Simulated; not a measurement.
# ReB2: element swaps in one structure, part 2 of 3

The structure type of ReB2 is kept and its elements are changed: B → Tl. Wanted are volume, gap and formation energy of each.

DFT PBEsol, scalar-relativistic, plane waves, PAW. Earlier steps stand in the parts before.

## Step 4: Rough relaxation on the coarse mesh (Tl2Re)

Contents of input.yaml:

```yaml
crystal:
  lattice:
    - [3.5854212024, 0.0, 0.0]
    - [-1.7927106012, 3.1050658446, 0.0]
    - [0.0, 0.0, 9.2529850468]
  atoms:
    - { symbol: Re, position: [0.3333333333, 0.6666666667, 0.25] }
    - { symbol: Re, position: [0.6666666667, 0.3333333333, 0.75] }
    - { symbol: Tl, position: [0.3333333333, 0.6666666667, 0.5480678371] }
    - { symbol: Tl, position: [0.6666666667, 0.3333333333, 0.0480678371] }
    - { symbol: Tl, position: [0.3333333333, 0.6666666667, 0.9519321629] }
    - { symbol: Tl, position: [0.6666666667, 0.3333333333, 0.4519321629] }
basis:
  ecutwfc: 420
kpoints:
  mp_grid: { grid: [6, 6, 2] }
hamiltonian:
  xc: pbesol
scf:
  occupations: { method: gaussian, width: 0.1 }
output:
  forces: true
  stress: true
  eigenvalues: true
relax:
  adjacent_minimum: "off"
  f_tol: 0.05
  max_steps: 60
  cell: { stress_tol: 0.5 }
```

Launch:

```console
$ dft run input.yaml --threads 1 --pin off --max-ram 2560MiB --backend cpu --events-out ev --progress --plain --runs-dir out
```

Output:

```text
Warning: RAYON_NUM_THREADS=1 ignored (pool sized by the plan → 1); use --threads N
Engine: dft, aarch64-unknown-linux-gnu
Pseudopotentials: kind: paw
Pseudopotential: Re, paw, valence charge 15, recommended cutoff 420 eV (normal), Re.paw
Pseudopotential: Tl, paw, valence charge 13, recommended cutoff 420 eV (normal), Tl.paw
Functional definition: PBEsol
  exchange = pbesol_x
  correlation = pbesol_c
Crystal: 6 atoms, lattice volume = 103.013 Å³
Basis set: ecut = 420 eV, 2005 PW (Γ), exchange–correlation on 48×48×128 points (8 copies of the dense FFT grid, shifted against one another)
Bands: 50, of which v1, the nominal top of the filled ones, is band 41 counted from 1 (40 counted from 0)
Symmetry: 24 space group operations
Space group: P63/mmc (ITA 194), of the structure as read, at distance tolerance 4.7e-5 Å
k-points: 14 of 72
Non-local potential: Re, projectors of the file, l = 0: 3, l = 1: 2, l = 2: 2, l = 3: 1
Non-local potential: Tl, projectors of the file, l = 0: 2, l = 1: 2, l = 2: 2, l = 3: 1
PAW form: soft (Blöchl's): semilocal exchange-correlation on the pseudo side does not see the compensation charge
PAW frozen core: Re, regenerated for the run's functional, and the local potential with it (the file was generated under x = pbe(κ = 0.804, μ = 0.2195149727645171), c = pbe(β = 0.06672455060314922))
PAW frozen core: Tl, regenerated for the run's functional, and the local potential with it (the file was generated under x = pbe(κ = 0.804, μ = 0.2195149727645171), c = pbe(β = 0.06672455060314922))
PAW one-centre angular grid: Re, 590 points (default); XC on 64 Gauss nodes
PAW one-centre angular grid: Tl, 590 points (default); XC on 64 Gauss nodes
Initial density: superposition of atomic densities (neutral atoms: chi_scale 0, normalization atom), corrected by the library's trained network
Initial wavefunctions: pseudopotential atomic-orbital guess
Functional: x = pbesol(κ = 0.804, μ = 0.12345679012345678), c = pbesol(β = 0.046)
SCF iter   1: F=—  HF=-66635.227089 eV  |F-HF|=—  |Δ(HF+E_count)|=         —  Δρ=1.12e-2  dr2=2.23e-1  ethr=1.77e-3  ⟨swp⟩=8.7  Hψ=3251  notcnv=0  defer=2
preconditioner: auto → Resta (q_TF=auto, 2.627 Å⁻¹)  ε∞=6.0  [insulator: Δε(μ)=0.168 eV  Ē_g=13.302 eV  σ=0.100 eV  W_gap=0.68  n_scr=36 (ndim 8)  ℏωp=29.7 eV  f_vac=0.000  D(μ)=2.03/eV (n_scr^D=4)  ε∞_Penn≈6.0]
SCF iter   2: F=—  HF=-66635.194698 eV  |F-HF|=—  |Δ(HF+E_count)|=   3.24e-2  Δρ=5.81e-3  dr2=6.04e-2  ethr=2.72e-4  ⟨swp⟩=1.0  Hψ=812  notcnv=0  defer=3
SCF iter   3: F=—  HF=-66635.183072 eV  |F-HF|=—  |Δ(HF+E_count)|=   1.16e-2  Δρ=7.04e-4  dr2=5.16e-4  ethr=7.36e-5  ⟨swp⟩=2.0  Hψ=807  notcnv=0  defer=3
SCF iter   4: F=—  HF=-66635.183096 eV  |F-HF|=—  |Δ(HF+E_count)|=   2.43e-5  Δρ=1.76e-4  dr2=4.35e-5  ethr=6.30e-7  ⟨swp⟩=2.5  Hψ=1153  notcnv=0  defer=3
SCF iter   5: F=—  HF=-66635.183119 eV  |F-HF|=—  |Δ(HF+E_count)|=   2.24e-5  Δρ=4.80e-5  dr2=2.59e-6  ethr=5.31e-8  ⟨swp⟩=2.5  Hψ=1033  notcnv=0  defer=3
SCF iter   6: F=-66635.183119 eV  HF=-66635.183119 eV  |F-HF|=1.62e-9  |Δ(HF+E_count)|=   1.32e-8  Δρ=6.15e-6  dr2=3.43e-8  ethr=1.22e-10  ⟨swp⟩=9.8  Hψ=3546  notcnv=0
SCF 1 converged in 6 iterations: F = -66635.183119 eV  dr2 = 3.43e-8
relax step   1: F+E_penalty+E_count = -66635.18311886 eV  Δ(F+E_penalty+E_count) = +0.000e0 eV  max|allowed force component| = 1.299e1 eV/Å  Δτ_max = 0.0000 Å  P = +85.130 GPa  Ω = 103.013 Å³  (6 SCF iters, dr2 threshold 1.00e-7 eV, accepted)
[... from here on, the SCF cycles and remarks between the steps are left out ...]
relax step   2: F+E_penalty+E_count = -66645.64974199 eV  Δ(F+E_penalty+E_count) = -1.047e1 eV  max|allowed force component| = 4.812e0 eV/Å  Δτ_max = 0.1760 Å  P = +26.031 GPa  Ω = 116.215 Å³  energy of the carried Pulay correction = -1.183e-2 eV  (7 SCF iters, dr2 threshold 6.00e-7 eV, accepted)
relax step   3: F+E_penalty+E_count = -66648.00515185 eV  Δ(F+E_penalty+E_count) = -2.355e0 eV  max|allowed force component| = 9.314e-1 eV/Å  Δτ_max = 0.1545 Å  P = +15.307 GPa  Ω = 119.691 Å³  energy of the carried Pulay correction = -1.471e-2 eV  (6 SCF iters, dr2 threshold 6.00e-7 eV, accepted)
relax step   4: F+E_penalty+E_count = -66648.63297811 eV  Δ(F+E_penalty+E_count) = -6.278e-1 eV  max|allowed force component| = 9.313e-1 eV/Å  Δτ_max = 0.0140 Å  P = +3.377 GPa  Ω = 128.635 Å³  energy of the carried Pulay correction = -2.174e-2 eV  (6 SCF iters, dr2 threshold 6.00e-7 eV, accepted)
relax step   5: F+E_penalty+E_count = -66648.89045297 eV  Δ(F+E_penalty+E_count) = -2.575e-1 eV  max|allowed force component| = 3.238e-2 eV/Å  Δτ_max = 0.0616 Å  P = +0.771 GPa  Ω = 131.504 Å³  energy of the carried Pulay correction = -2.388e-2 eV  (6 SCF iters, dr2 threshold 6.00e-7 eV, accepted)
relax step   6: F+E_penalty+E_count = -66648.93396210 eV  Δ(F+E_penalty+E_count) = -4.351e-2 eV  max|allowed force component| = 1.873e-1 eV/Å  Δτ_max = 0.0216 Å  P = -0.440 GPa  Ω = 132.574 Å³  energy of the carried Pulay correction = -2.466e-2 eV  (6 SCF iters, dr2 threshold 6.00e-7 eV, accepted)
relax step   7: F+E_penalty+E_count = -66648.98170563 eV  Δ(F+E_penalty+E_count) = -4.774e-2 eV  max|allowed force component| = 2.501e-2 eV/Å  Δτ_max = 0.0085 Å  P = +0.063 GPa  Ω = 130.291 Å³  energy of the carried Pulay correction = -2.298e-2 eV  (6 SCF iters, dr2 threshold 6.00e-7 eV, accepted)
relax step   8: F+E_penalty+E_count = -66649.01249598 eV  Δ(F+E_penalty+E_count) = -3.079e-2 eV  max|allowed force component| = 6.208e-2 eV/Å  Δτ_max = 0.0018 Å  P = -0.392 GPa  Ω = 128.979 Å³  energy of the carried Pulay correction = -2.200e-2 eV  (6 SCF iters, dr2 threshold 6.00e-7 eV, accepted)
relax step   9: F+E_penalty+E_count = -66649.08839810 eV  Δ(F+E_penalty+E_count) = -7.590e-2 eV  max|allowed force component| = 1.185e-1 eV/Å  Δτ_max = 0.0084 Å  P = -0.668 GPa  Ω = 124.582 Å³  energy of the carried Pulay correction = -1.862e-2 eV  (7 SCF iters, dr2 threshold 6.00e-7 eV, accepted)
relax step  10: F+E_penalty+E_count = -66648.98303219 eV  Δ(F+E_penalty+E_count) = +1.054e-1 eV  max|allowed force component| = 3.484e-1 eV/Å  Δτ_max = 0.0245 Å  P = -0.587 GPa  Ω = 118.301 Å³  energy of the carried Pulay correction = -1.357e-2 eV  (6 SCF iters, dr2 threshold 6.00e-7 eV, rejected (line search))
relax step  11: F+E_penalty+E_count = -66649.09549090 eV  Δ(F+E_penalty+E_count) = -7.093e-3 eV  max|allowed force component| = 8.733e-2 eV/Å  Δτ_max = 0.0129 Å  P = +0.779 GPa  Ω = 122.629 Å³  energy of the carried Pulay correction = -1.708e-2 eV  (8 SCF iters, accepted)
relax step  12: F+E_penalty+E_count = -66649.10352750 eV  Δ(F+E_penalty+E_count) = -8.037e-3 eV  max|allowed force component| = 2.130e-2 eV/Å  Δτ_max = 0.0027 Å  P = -0.278 GPa  Ω = 121.833 Å³  energy of the carried Pulay correction = -1.644e-2 eV  (6 SCF iters, dr2 threshold 6.00e-7 eV, accepted)
relax step  13: F+E_penalty+E_count = -66649.10530432 eV  Δ(F+E_penalty+E_count) = -1.777e-3 eV  max|allowed force component| = 9.219e-3 eV/Å  Δτ_max = 0.0013 Å  P = +0.019 GPa  Ω = 122.276 Å³  energy of the carried Pulay correction = -1.680e-2 eV  (6 SCF iters, dr2 threshold 6.00e-7 eV, accepted)
relax step  14: F+E_penalty+E_count = -66649.67443227 eV  Δ(F+E_penalty+E_count) = -5.691e-1 eV  max|allowed force component| = 4.342e-2 eV/Å  Δτ_max = 0.0000 Å  P = +5.474 GPa  Ω = 122.276 Å³  stress off target by 1.53e1 GPa  SCF on the basis re-selected at this cell (its energy is not comparable with the rows above)  (6 SCF iters)
relax step  15: F+E_penalty+E_count = -66650.04575421 eV  Δ(F+E_penalty+E_count) = -3.713e-1 eV  max|allowed force component| = 1.484e-1 eV/Å  Δτ_max = 0.0004 Å  P = +4.408 GPa  Ω = 121.606 Å³  energy of the carried Pulay correction = +2.857e-4 eV  (6 SCF iters, dr2 threshold 6.00e-7 eV, accepted)
relax step  16: F+E_penalty+E_count = -66650.36151626 eV  Δ(F+E_penalty+E_count) = -3.158e-1 eV  max|allowed force component| = 2.480e-2 eV/Å  Δτ_max = 0.0135 Å  P = +2.456 GPa  Ω = 122.632 Å³  energy of the carried Pulay correction = -2.878e-4 eV  (6 SCF iters, dr2 threshold 6.00e-7 eV, accepted)
relax step  17: F+E_penalty+E_count = -66650.62399525 eV  Δ(F+E_penalty+E_count) = -2.625e-1 eV  max|allowed force component| = 1.632e-2 eV/Å  Δτ_max = 0.0017 Å  P = +1.863 GPa  Ω = 122.016 Å³  energy of the carried Pulay correction = -2.918e-5 eV  (6 SCF iters, dr2 threshold 6.00e-7 eV, accepted)
relax step  18: F+E_penalty+E_count = -66650.75896934 eV  Δ(F+E_penalty+E_count) = -1.350e-1 eV  max|allowed force component| = 1.036e-1 eV/Å  Δτ_max = 0.0020 Å  P = +1.365 GPa  Ω = 121.763 Å³  energy of the carried Pulay correction = +4.333e-5 eV  (6 SCF iters, dr2 threshold 6.00e-7 eV, accepted)
relax step  19: F+E_penalty+E_count = -66650.78760939 eV  Δ(F+E_penalty+E_count) = -2.864e-2 eV  max|allowed force component| = 1.347e-2 eV/Å  Δτ_max = 0.0149 Å  P = +0.427 GPa  Ω = 123.147 Å³  energy of the carried Pulay correction = -6.928e-4 eV  (6 SCF iters, dr2 threshold 6.00e-7 eV, accepted)
relax step  20: F+E_penalty+E_count = -66650.79079173 eV  Δ(F+E_penalty+E_count) = -3.182e-3 eV  max|allowed force component| = 3.287e-3 eV/Å  Δτ_max = 0.0031 Å  P = -0.192 GPa  Ω = 123.855 Å³  energy of the carried Pulay correction = -1.076e-3 eV  (6 SCF iters, dr2 threshold 6.00e-7 eV, accepted)
relax step  21: F+E_penalty+E_count = -66650.81905904 eV  Δ(F+E_penalty+E_count) = -2.827e-2 eV  max|allowed force component| = 4.508e-3 eV/Å  Δτ_max = 0.0000 Å  P = +0.204 GPa  Ω = 123.855 Å³  stress off target by 1.24e0 GPa  SCF on the basis re-selected at this cell (its energy is not comparable with the rows above)  (6 SCF iters)
relax step  22: F+E_penalty+E_count = -66650.84685766 eV  Δ(F+E_penalty+E_count) = -2.780e-2 eV  max|allowed force component| = 6.110e-2 eV/Å  Δτ_max = 0.0111 Å  P = +0.918 GPa  Ω = 123.943 Å³  energy of the carried Pulay correction = -3.621e-5 eV  (6 SCF iters, dr2 threshold 6.00e-7 eV, accepted)
relax step  23: F+E_penalty+E_count = -66650.93172771 eV  Δ(F+E_penalty+E_count) = -8.487e-2 eV  max|allowed force component| = 7.117e-2 eV/Å  Δτ_max = 0.0121 Å  P = +1.505 GPa  Ω = 124.292 Å³  energy of the carried Pulay correction = -1.996e-4 eV  (6 SCF iters, dr2 threshold 6.00e-7 eV, accepted)
relax step  24: F+E_penalty+E_count = -66651.06869290 eV  Δ(F+E_penalty+E_count) = -1.370e-1 eV  max|allowed force component| = 1.216e-1 eV/Å  Δτ_max = 0.0091 Å  P = +2.510 GPa  Ω = 124.112 Å³  energy of the carried Pulay correction = -9.847e-5 eV  (6 SCF iters, dr2 threshold 6.00e-7 eV, accepted)
relax step  25: F+E_penalty+E_count = -66651.21793851 eV  Δ(F+E_penalty+E_count) = -1.492e-1 eV  max|allowed force component| = 4.405e-4 eV/Å  Δτ_max = 0.0081 Å  P = +1.965 GPa  Ω = 125.129 Å³  energy of the carried Pulay correction = -5.986e-4 eV  (7 SCF iters, dr2 threshold 6.00e-7 eV, accepted)
relax step  26: F+E_penalty+E_count = -66651.34390664 eV  Δ(F+E_penalty+E_count) = -1.260e-1 eV  max|allowed force component| = 2.720e-2 eV/Å  Δτ_max = 0.0110 Å  P = +1.991 GPa  Ω = 126.417 Å³  energy of the carried Pulay correction = -1.246e-3 eV  (6 SCF iters, dr2 threshold 6.00e-7 eV, accepted)
relax step  27: F+E_penalty+E_count = -66651.42466390 eV  Δ(F+E_penalty+E_count) = -8.076e-2 eV  max|allowed force component| = 3.399e-2 eV/Å  Δτ_max = 0.0112 Å  P = +0.899 GPa  Ω = 128.762 Å³  energy of the carried Pulay correction = -2.465e-3 eV  (6 SCF iters, dr2 threshold 6.00e-7 eV, accepted)
relax step  28: F+E_penalty+E_count = -66651.43939279 eV  Δ(F+E_penalty+E_count) = -1.473e-2 eV  max|allowed force component| = 2.206e-2 eV/Å  Δτ_max = 0.0272 Å  P = -0.755 GPa  Ω = 132.182 Å³  energy of the carried Pulay correction = -4.321e-3 eV  (6 SCF iters, dr2 threshold 6.00e-7 eV, accepted)
relax step  29: F+E_penalty+E_count = -66651.41952337 eV  Δ(F+E_penalty+E_count) = +1.987e-2 eV  max|allowed force component| = 5.213e-2 eV/Å  Δτ_max = 0.0036 Å  P = +1.729 GPa  Ω = 129.961 Å³  energy of the carried Pulay correction = -3.096e-3 eV  (6 SCF iters, dr2 threshold 6.00e-7 eV, rejected (line search))
relax step  30: F+E_penalty+E_count = -66651.44389577 eV  Δ(F+E_penalty+E_count) = -4.503e-3 eV  max|allowed force component| = 1.045e-3 eV/Å  Δτ_max = 0.0060 Å  P = +0.065 GPa  Ω = 130.987 Å³  energy of the carried Pulay correction = -3.661e-3 eV  (7 SCF iters, accepted)
relax step  31: F+E_penalty+E_count = -66651.50583271 eV  Δ(F+E_penalty+E_count) = -6.194e-2 eV  max|allowed force component| = 3.242e-3 eV/Å  Δτ_max = 0.0000 Å  P = +0.832 GPa  Ω = 130.987 Å³  stress off target by 2.22e0 GPa  SCF on the basis re-selected at this cell (its energy is not comparable with the rows above)  (6 SCF iters)
relax step  32: F+E_penalty+E_count = -66651.52360515 eV  Δ(F+E_penalty+E_count) = -1.777e-2 eV  max|allowed force component| = 3.276e-3 eV/Å  Δτ_max = 0.0116 Å  P = +0.529 GPa  Ω = 132.481 Å³  energy of the carried Pulay correction = -7.093e-4 eV  (6 SCF iters, dr2 threshold 6.00e-7 eV, accepted)
relax step  33: F+E_penalty+E_count = -66651.53340569 eV  Δ(F+E_penalty+E_count) = -9.801e-3 eV  max|allowed force component| = 2.067e-3 eV/Å  Δτ_max = 0.0194 Å  P = +0.064 GPa  Ω = 134.974 Å³  energy of the carried Pulay correction = -1.873e-3 eV  (6 SCF iters, dr2 threshold 6.00e-7 eV, accepted)
relax step  34: F+E_penalty+E_count = -66651.53538558 eV  Δ(F+E_penalty+E_count) = -1.980e-3 eV  max|allowed force component| = 1.862e-3 eV/Å  Δτ_max = 0.0000 Å  P = +0.062 GPa  Ω = 134.974 Å³  stress off target by 1.88e-1 GPa  SCF on the basis re-selected at this cell (its energy is not comparable with the rows above)  (6 SCF iters)
basis re-selected at this cell: Δ(F+E_penalty+E_count) = -1.980e-3 eV, ΔP = -0.002 GPa vs the last step (what re-selecting the basis moved, of the pressure what is left beyond the Pulay correction that the steps carried, after the strain that the cell walked since its last selection, with what the two solves' SCF thresholds leave and, on support functions, any second-order correction that the steps lacked; it is no measure of the basis error at this ecutwfc). This SCF's stress stands 1.88e-1 GPa from its target on what of the cell is left free (relax.cell.stress_tol is 5.00e-1 GPa) and its largest allowed force component is 1.86e-3 eV/Å (relax.f_tol is 5.00e-2 eV/Å): within both
SCF converged after 6 iterations
Free energy (F): -66651.535386 eV
Harris-Foulkes:  -66651.535386 eV  (|F-HF|=0.00e0)
Internal energy: -66651.509695 eV  (E = F + TS)
E sigma→0 (E₀):  -66651.522540 eV
Entropy (-TS):   -0.025691 eV (-4.282 meV/atom)
Fermi energy:    13.884929 eV
--- Per-component energies (eV) ---
  E_band       = -227.912408
  E_kinetic    = 2412.445212
  E_local      = -6616.167296  (includes V_loc(G=0)·N_el)
  E_nonlocal   = 1384.534677
  E_hartree    = 2577.965558
  E_xc         = -1714.118729
  E_vxc        = -1173.178570  (∫ρ·V_xc dr)
  E_paw        = -57136.127032  (= ΣΔE_a)
  E_vpaw       = -1391.477441  (= ΣTr[D̂ρ^β])
  E_aug_tail   = -0.000016  (compensation charges beyond the density's cutoff)
  E_ewald      = -7560.661651
  E_core_change = 0.619583  (= ΣΔE_core)
  E_smearing   = -0.025691  (= −TS)
  E_closure    = -0.000000  (closes the sum)
  Σ components = -66651.535386   (vs F -66651.535386, Δ=0.00e0)
--- Forces (eV/Å), atoms counted from 1 ---
  atom   1  Re    -0.00000000     0.00000000     0.00000000
  atom   2  Re     0.00000000    -0.00000000    -0.00000000
  atom   3  Tl     0.00000000    -0.00000000    -0.00186192
  atom   4  Tl    -0.00000000     0.00000000    -0.00186192
  atom   5  Tl     0.00000000    -0.00000000     0.00186192
  atom   6  Tl    -0.00000000     0.00000000     0.00186192
  max |Σ_I F_I| component: 1.39e-17 eV/Å
--- Stress (GPa, compression-positive) ---
       -0.001720       0.000000       0.000000
        0.000000      -0.001720       0.000000
        0.000000       0.000000       0.188463
  P = ⅓ Tr σ = 0.0617 GPa (0.617 kbar)
--- Band table (eV; the first three rows and the last of 14) ---
  k-point 0: bands = ["-65.9637", "-65.9637", "-27.8943", "-27.8943", "-27.5028", "-27.5028", "-27.5027", "-27.5027", "1.2784", "1.2841", "1.2911", "1.2975", "1.9781", "1.9781", "1.9799", "1.9799", "1.9808", "1.9808", "1.9826", "1.9826", "2.9372", "2.9372", "2.9378", "2.9378", "2.9470", "2.9470", "2.9476", "2.9476", "3.3562", "3.6904", "3.9759", "4.5210", "7.8500", "8.5033", "10.9402", "10.9695", "12.0874", "13.1350", "13.1350", "13.1352", "13.1352", "13.2237", "15.0885", "15.0885", "15.0887", "15.0887", "17.4019", "20.4235", "20.5457", "24.1261"]
[... 3 lines left out ...]
--- Relaxed structure (30 steps of the walk, 28 accepted, 4 SCFs on fresh bases) ---
  F+E_penalty+E_count = -66651.53538558 eV   max|allowed force component| = 1.862e-3 eV/Å   (the final SCF, on the basis selected at the relaxed cell)
  cell:  # Å, volume = 134.9742 Å³
    - [2.9626499262630666, 0.0, 0.0]
    - [-1.4813249631315333, 2.56573009866391, 0.0]
    - [0.0, 0.0, 17.756579244282502]
  atoms:
    - { symbol: Re, position: [0.33333333333333326, 0.6666666666666665, 0.25] }
    - { symbol: Re, position: [0.6666666666666665, 0.33333333333333326, 0.7500000000000001] }
    - { symbol: Tl, position: [0.33333333333333326, 0.6666666666666665, 0.6062013272349703] }
    - { symbol: Tl, position: [0.6666666666666665, 0.33333333333333326, 0.10620132723497033] }
    - { symbol: Tl, position: [0.33333333333333326, 0.6666666666666665, 0.8937986727650307] }
    - { symbol: Tl, position: [0.6666666666666665, 0.33333333333333326, 0.3937986727650296] }
```

It took 2.5 min on 1 thread of Arm Neoverse V2, shared host; peak memory 0.42 GiB.

Relaxation path:

| step | E - E(step 1) (eV/cell) | largest force component (eV/Å) | pressure (GPa) | volume (Å³) |
| --- | --- | --- | --- | --- |
| 1 | 0.0000 | 12.9922 | 85.13 | 103.01 |
| 2 | -10.4666 | 4.8123 | 26.03 | 116.21 |
| 3 | -12.8220 | 0.9314 | 15.31 | 119.69 |
| 4 | -13.4499 | 0.9313 | 3.38 | 128.63 |
| 5 | -13.7073 | 0.0324 | 0.77 | 131.50 |
| 6 | -13.7508 | 0.1873 | -0.44 | 132.57 |
| 7 | -13.7986 | 0.0250 | 0.06 | 130.29 |
| 8 | -13.8294 | 0.0621 | -0.39 | 128.98 |
| 9 | -13.9053 | 0.1185 | -0.67 | 124.58 |
| 10 | -13.7999 | 0.3484 | -0.59 | 118.30 |
| 11 | -13.9124 | 0.0873 | 0.78 | 122.63 |
| 12 | -13.9204 | 0.0213 | -0.28 | 121.83 |
| 13 | -13.9222 | 0.0092 | 0.02 | 122.28 |
| 14 | -14.4913 | 0.0434 | 5.47 | 122.28 |
| 15 | -14.8626 | 0.1484 | 4.41 | 121.61 |
| 16 | -15.1784 | 0.0248 | 2.46 | 122.63 |
| 17 | -15.4409 | 0.0163 | 1.86 | 122.02 |
| 18 | -15.5759 | 0.1036 | 1.37 | 121.76 |
| 19 | -15.6045 | 0.0135 | 0.43 | 123.15 |
| 20 | -15.6077 | 0.0033 | -0.19 | 123.86 |
| 21 | -15.6359 | 0.0045 | 0.20 | 123.86 |
| 22 | -15.6637 | 0.0611 | 0.92 | 123.94 |
| 23 | -15.7486 | 0.0712 | 1.50 | 124.29 |
| 24 | -15.8856 | 0.1216 | 2.51 | 124.11 |
| 25 | -16.0348 | 0.0004 | 1.97 | 125.13 |
| 26 | -16.1608 | 0.0272 | 1.99 | 126.42 |
| 27 | -16.2415 | 0.0340 | 0.90 | 128.76 |
| 28 | -16.2563 | 0.0221 | -0.75 | 132.18 |
| 29 | -16.2364 | 0.0521 | 1.73 | 129.96 |
| 30 | -16.2608 | 0.0010 | 0.06 | 130.99 |
| 31 | -16.3227 | 0.0032 | 0.83 | 130.99 |
| 32 | -16.3405 | 0.0033 | 0.53 | 132.48 |
| 33 | -16.3503 | 0.0021 | 0.06 | 134.97 |
| 34 | -16.3523 | 0.0019 | 0.06 | 134.97 |

Step 1 is the start. Steps 14, 21, 31, 34 each repeat the geometry before them on a plane-wave basis chosen anew, so the energy can jump there without any move. Steps 10, 29 were tried and not accepted.

|  | before | after | change |
| --- | --- | --- | --- |
| a (Å) | 3.585 | 2.963 | -17.4 % |
| b (Å) | 3.585 | 2.963 | -17.4 % |
| c (Å) | 9.253 | 17.757 | +91.9 % |
| volume (Å³/atom) | 17.17 | 22.50 | +31.0 % |
| shortest distance (Å) | 2.253 | 2.963 | +31.5 % |
| space group (0.01 Å) | P6_3/mmc | P6_3/mmc | same |

The run keeps the 24 symmetry operations of the start, so it could not have lowered the symmetry.

(Continued in part 3 of 3.)
